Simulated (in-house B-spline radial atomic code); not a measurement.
# Cf⁴⁷⁺: binding energies from hole states

How much more does a second hole in Cf⁴⁷⁺ cost because of the first?

The numbers are computed with in-house B-spline radial atomic code version 1 (Dirac-Hartree-Fock, average of configuration, Fermi nucleus, basis-set limit), except any that are marked as measured or tabulated.

## 1. The system

- element: californium (Z = 98)
- charge: +47
- electrons: 51
- configuration: [Kr] 4d10 4f5
- Hamiltonian: Dirac-Coulomb
- nucleus: Fermi, rms radius 5.843 fm

The outer shells:

[Kr] 4d10 4f5
```
[Kr] core
4d [↑↓][↑↓][↑↓][↑↓][↑↓]
4f [↑ ][↑ ][↑ ][↑ ][↑ ][  ][  ]
```

The boxes draw the filling by Hund's rule, which heavy ions in jj coupling don't follow; these runs average over all states of the configuration.

Input settings:

```ini
Z = 98
electrons = 51.0
configuration = [Kr] 4d10 4f5
hamiltonian = dirac
method = hf
spin_polarised = False
nucleus = fermi
rms_radius = 5.843482606682491
mass_number = 251
atomic_mass = 251.079587171
speed_of_light = 137.035999084
```

The reference is known from an earlier run: -31648.951701 hartree in all. Up to eight levels, counted from the top:

```csv
orbital,occupation,energy (eV),<r> (bohr)
3d5/2,6,-6362.31,0.1289
4s1/2,2,-3741.63,0.2776
4p1/2,2,-3552.47,0.2736
4p3/2,4,-3170.72,0.3042
4d3/2,4,-2874.43,0.2941
4d5/2,6,-2801.99,0.3027
4f5/2,2.14286,-2454.65,0.2762
4f7/2,2.85714,-2433.48,0.2800
```

Single holes known from earlier runs (ΔSCF): 1s 138003.1 eV, 3s 8890.16 eV, 3d3/2 6591.53 eV, 4s 3738.93 eV, 4d5/2 2799.74 eV.

## 2. The 3d3/2 and 4d5/2 holes

In configurations, a minus sign after the shell means j = l − 1/2 and a plus sign j = l + 1/2; the count of electrons follows.

Settings: those of step 1 with these lines changed.

```diff
@@ -1,4 +1,4 @@
 Z = 98
-electrons = 51.0
-configuration = [Kr] 4d10 4f5
+electrons = 49.0
+configuration = 1s2 2s2 2p6 3s2 3p6 3d-3 3d+6 4s2 4p6 4d-4 4d+5 4f5
 hamiltonian = dirac
```

Results of the run (chosen fields of its result record, rounded):

```text
status: converged
scf [iteration, energy, orbital gradient]:
  - [1, -31149.9523349, 10.7]
  - [2, -31294.0504556, 1.87]
  - [3, -31299.3820814, 0.733]
  - [4, -31300.236673, 0.288]
  - [5, -31300.3906406, 0.0601]
  - [6, -31300.3975273, 0.00072]
  - [7, -31300.3975285, 1.87e-05]
  - [8, -31300.3975285, 1.39e-07]
energy [hartree]: {"total": -31300.3975285, "kinetic": 40121.1049369, "nuclear": -77952.0399216, "coulomb": 6944.98867907, "exact_exchange": -414.451222839}
breit [hartree]: {"gaunt": 51.4892, "retardation": -5.329502, "frequency_dependence": -1.36981}
qed [hartree]: {"self_energy": 44.81773, "uehling": -12.37597, "wichmann_kroll": 0.7049844}
recoil [hartree]: 0.03908755
total_with_corrections [hartree]: -31222.4218134
orbitals [hartree, bohr; first row names the columns]:
  - ["name", "occ", "eps", "<r>"]
  - ["1s1/2", 2.0, -5086.0616, 0.0124]
  - ["2s1/2", 2.0, -1052.1707, 0.051109]
  - ["2p1/2", 2.0, -1019.0104, 0.041025]
  - ["2p3/2", 4.0, -825.25141, 0.052052]
  - ["3s1/2", 2.0, -336.22829, 0.13237]
  - ["3p1/2", 2.0, -321.06883, 0.12388]
  - ["3p3/2", 4.0, -274.67042, 0.1428]
  - ["3d3/2", 3.0, -252.2207, 0.12319]
  - ["3d5/2", 6.0, -243.11752, 0.12819]
  - ["4s1/2", 2.0, -143.88061, 0.2748]
  - ["4p1/2", 2.0, -137.03564, 0.27051]
  - ["4p3/2", 4.0, -122.49983, 0.30042]
  - ["4d3/2", 4.0, -111.85516, 0.28889]
  - ["4d5/2", 5.0, -109.15843, 0.2975]
  - ["4f5/2", 2.1429, -96.598108, 0.27033]
  - ["4f7/2", 2.8571, -95.789869, 0.27352]
sum_r [bohr^k]: {"-1": 795.6753, "1": 8.935822, "2": 2.420027}
energy_minus_base [hartree]: 348.554173
energy_minus_base_with_corrections [hartree]: 348.052867
```

Wall time 0.74 s (1 thread, shared host).

energy_minus_base is the energy less that of the reference run.

Radial density 4πr²n(r) and radial functions P(r) = rR(r):

```csv
r (bohr),4πr²n,3d5/2,4d5/2,4f7/2
0.00105,34.41,0.0001,0.0001,0.0000
0.00151,52.55,0.0003,0.0002,0.0000
0.00217,76.90,0.0007,0.0005,0.0000
0.00312,106.3,0.0020,0.0013,0.0000
0.00449,135.6,0.0055,0.0035,0.0000
0.00646,155.1,0.0149,0.0095,0.0001
0.00930,155.4,0.0394,0.0251,0.0005
0.0134,141.3,0.1007,0.0640,0.0018
0.0192,139.9,0.2402,0.1519,0.0063
0.0277,170.8,0.5401,0.3376,0.0222
0.0398,190.9,1.0829,0.6608,0.0713
0.0573,160.0,1.8805,1.0851,0.2072
0.0824,159.2,2.6594,1.3267,0.5218
0.119,170.8,2.8373,0.8372,1.0962
0.171,103.7,2.0511,-0.5823,1.7726
0.245,103.6,0.8816,-1.9288,2.0542
0.353,67.12,0.1824,-1.8252,1.5195
0.508,8.930,0.0148,-0.7216,0.6003
0.731,0.1514,0.0004,-0.0983,0.0955
1.05,0.0001692,0.0000,-0.0031,0.0041
```

On the record's full grid the radial density has clear maxima near r = 0.0077, 0.040, 0.099, 0.24 bohr.

## 3. The 3d3/2 and 4s holes

Settings: those of step 2 with these lines changed.

```diff
@@ -2,3 +2,3 @@
 electrons = 49.0
-configuration = 1s2 2s2 2p6 3s2 3p6 3d-3 3d+6 4s2 4p6 4d-4 4d+5 4f5
+configuration = 1s2 2s2 2p6 3s2 3p6 3d-3 3d+6 4s1 4p6 4d10 4f5
 hamiltonian = dirac
```

From the record:

```text
status: converged
scf [iteration, energy, orbital gradient]:
  - [1, -31115.0308455, 11.9]
  - [2, -31259.2645226, 1.88]
  - [3, -31264.6937254, 0.732]
  - [4, -31265.5602916, 0.287]
  - [5, -31265.7157324, 0.0605]
  - [6, -31265.7227587, 0.000789]
  - [7, -31265.72276, 1.88e-05]
  - [8, -31265.72276, 1.24e-07]
energy [hartree]: {"total": -31265.72276, "kinetic": 40033.6293075, "nuclear": -77823.1054966, "coulomb": 6936.07106472, "exact_exchange": -412.317635565}
breit [hartree]: {"gaunt": 51.3777, "retardation": -5.321874, "frequency_dependence": -1.374487}
qed [hartree]: {"self_energy": 44.60973, "uehling": -12.31539, "wichmann_kroll": 0.7017668}
recoil [hartree]: 0.03891751
total_with_corrections [hartree]: -31188.0063951
orbitals [hartree, bohr; first row names the columns]:
  - ["name", "occ", "eps", "<r>"]
  - ["1s1/2", 2.0, -5086.6292, 0.0124]
  - ["2s1/2", 2.0, -1052.3365, 0.051112]
  - ["2p1/2", 2.0, -1019.2733, 0.041021]
  - ["2p3/2", 4.0, -825.50338, 0.05205]
  - ["3s1/2", 2.0, -336.28852, 0.13249]
  - ["3p1/2", 2.0, -321.22523, 0.12387]
  - ["3p3/2", 4.0, -274.83491, 0.14278]
  - ["3d3/2", 3.0, -252.37606, 0.12318]
  - ["3d5/2", 6.0, -243.33379, 0.12803]
  - ["4s1/2", 1.0, -144.15808, 0.27458]
  - ["4p1/2", 2.0, -136.88898, 0.27045]
  - ["4p3/2", 4.0, -122.48929, 0.30046]
  - ["4d3/2", 4.0, -111.87506, 0.28878]
  - ["4d5/2", 6.0, -109.19349, 0.29753]
  - ["4f5/2", 2.1429, -96.694391, 0.27009]
  - ["4f7/2", 2.8571, -95.978071, 0.27336]
sum_r [bohr^k]: {"-1": 794.3583, "1": 8.956253, "2": 2.434677}
energy_minus_base [hartree]: 383.228941
energy_minus_base_with_corrections [hartree]: 382.468286
```

It took 0.71 s on 1 thread, shared host.

## 4. The 3s and 4d5/2 holes

Settings: those of step 3 with these lines changed.

```diff
@@ -2,3 +2,3 @@
 electrons = 49.0
-configuration = 1s2 2s2 2p6 3s2 3p6 3d-3 3d+6 4s1 4p6 4d10 4f5
+configuration = 1s2 2s2 2p6 3s1 3p6 3d10 4s2 4p6 4d-4 4d+5 4f5
 hamiltonian = dirac
```

From the record:

```text
status: converged
scf [iteration, energy, orbital gradient]:
  - [1, -31064.4462399, 10.7]
  - [2, -31209.4411378, 2.07]
  - [3, -31214.9434781, 0.814]
  - [4, -31215.8208055, 0.32]
  - [5, -31215.9777593, 0.0679]
  - [6, -31215.9849258, 0.00097]
  - [7, -31215.9849274, 1.67e-05]
  - [8, -31215.9849274, 1.99e-07]
energy [hartree]: {"total": -31215.9849274, "kinetic": 39885.4244074, "nuclear": -77640.7515688, "coulomb": 6950.68210139, "exact_exchange": -411.339867328}
breit [hartree]: {"gaunt": 51.31125, "retardation": -5.311412, "frequency_dependence": -1.379}
qed [hartree]: {"self_energy": 44.11472, "uehling": -12.17843, "wichmann_kroll": 0.6944635}
recoil [hartree]: 0.03839565
total_with_corrections [hartree]: -31138.6949455
orbitals [hartree, bohr; first row names the columns]:
  - ["name", "occ", "eps", "<r>"]
  - ["1s1/2", 2.0, -5086.7741, 0.0124]
  - ["2s1/2", 2.0, -1051.5365, 0.05114]
  - ["2p1/2", 2.0, -1018.9763, 0.041027]
  - ["2p3/2", 4.0, -824.80584, 0.052044]
  - ["3s1/2", 1.0, -336.36394, 0.13274]
  - ["3p1/2", 2.0, -320.85193, 0.12389]
  - ["3p3/2", 4.0, -274.04628, 0.14293]
  - ["3d3/2", 4.0, -251.87278, 0.12266]
  - ["3d5/2", 6.0, -242.69099, 0.12831]
  - ["4s1/2", 2.0, -143.72549, 0.27475]
  - ["4p1/2", 2.0, -137.01429, 0.27056]
  - ["4p3/2", 4.0, -122.43369, 0.30053]
  - ["4d3/2", 4.0, -111.88236, 0.28939]
  - ["4d5/2", 5.0, -109.09607, 0.29766]
  - ["4f5/2", 2.1429, -96.675549, 0.27009]
  - ["4f7/2", 2.8571, -95.749304, 0.27373]
sum_r [bohr^k]: {"-1": 792.4946, "1": 8.929576, "2": 2.41918}
energy_minus_base [hartree]: 432.966774
energy_minus_base_with_corrections [hartree]: 431.779735
```

Run time: 0.71 s. Hardware: 1 thread, shared host.

## 5. The 1s and 1s holes

Settings: those of step 4 with these lines changed.

```diff
@@ -2,3 +2,3 @@
 electrons = 49.0
-configuration = 1s2 2s2 2p6 3s1 3p6 3d10 4s2 4p6 4d-4 4d+5 4f5
+configuration = 2s2 2p6 3s2 3p6 3d10 4s2 4p6 4d10 4f5
 hamiltonian = dirac
```

From the record:

```text
status: converged
scf [iteration, energy, orbital gradient]:
  - [1, -21233.1334335, 11.3]
  - [2, -21424.1313963, 1.73]
  - [3, -21432.292659, 0.665]
  - [4, -21433.5709546, 0.259]
  - [5, -21433.7944035, 0.0579]
  - [6, -21433.8052314, 0.000476]
  - [7, -21433.8052318, 2.47e-05]
  - [8, -21433.8052318, 2.78e-07]
energy [hartree]: {"total": -21433.8052318, "kinetic": 26001.484629, "nuclear": -53485.188425, "coulomb": 6394.06373724, "exact_exchange": -344.165173037}
breit [hartree]: {"gaunt": 17.56507, "retardation": -1.766263, "frequency_dependence": -0.09844227}
qed [hartree]: {"self_energy": 11.87889, "uehling": -2.757554, "wichmann_kroll": 0.1567732}
recoil [hartree]: 0.03251584
total_with_corrections [hartree]: -21408.7942442
orbitals [hartree, bohr; first row names the columns]:
  - ["name", "occ", "eps", "<r>"]
  - ["2s1/2", 2.0, -1083.1555, 0.05029]
  - ["2p1/2", 2.0, -1062.5343, 0.039938]
  - ["2p3/2", 4.0, -853.78986, 0.051023]
  - ["3s1/2", 2.0, -344.34317, 0.13021]
  - ["3p1/2", 2.0, -331.85214, 0.12094]
  - ["3p3/2", 4.0, -281.69283, 0.14014]
  - ["3d3/2", 4.0, -258.53304, 0.12005]
  - ["3d5/2", 6.0, -248.629, 0.12569]
  - ["4s1/2", 2.0, -146.22531, 0.27099]
  - ["4p1/2", 2.0, -139.91672, 0.2654]
  - ["4p3/2", 4.0, -124.60421, 0.29589]
  - ["4d3/2", 4.0, -113.51416, 0.28499]
  - ["4d5/2", 6.0, -110.54832, 0.29371]
  - ["4f5/2", 2.1429, -97.35192, 0.26717]
  - ["4f7/2", 2.8571, -96.474264, 0.27102]
sum_r [bohr^k]: {"-1": 545.8228, "1": 9.18714, "2": 2.465522}
energy_minus_base [hartree]: 10215.1465
energy_minus_base_with_corrections [hartree]: 10161.6804
```

Wall time 0.65 s (1 thread, shared host).

## 6. What the holes cost

| two holes | ΔSCF (eV) | less the two single holes (eV) |
| --- | --- | --- |
| 3d3/2 and 4d5/2 | 9484.64 | 93.38 |
| 3d3/2 and 4s | 10428.2 | 97.73 |
| 3s and 4d5/2 | 11781.6 | 91.72 |
| 1s and 1s | 277968.3 | 1962.16 |

**Reading.** Two holes cost more than the sum of each, because the second electron leaves a more charged ion. The excess runs from 91.7 eV (3s and 4d5/2) to 1962.2 eV (1s and 1s); it tends to be largest where both holes are compact. Values are for the free ion, measured from the vacuum level.
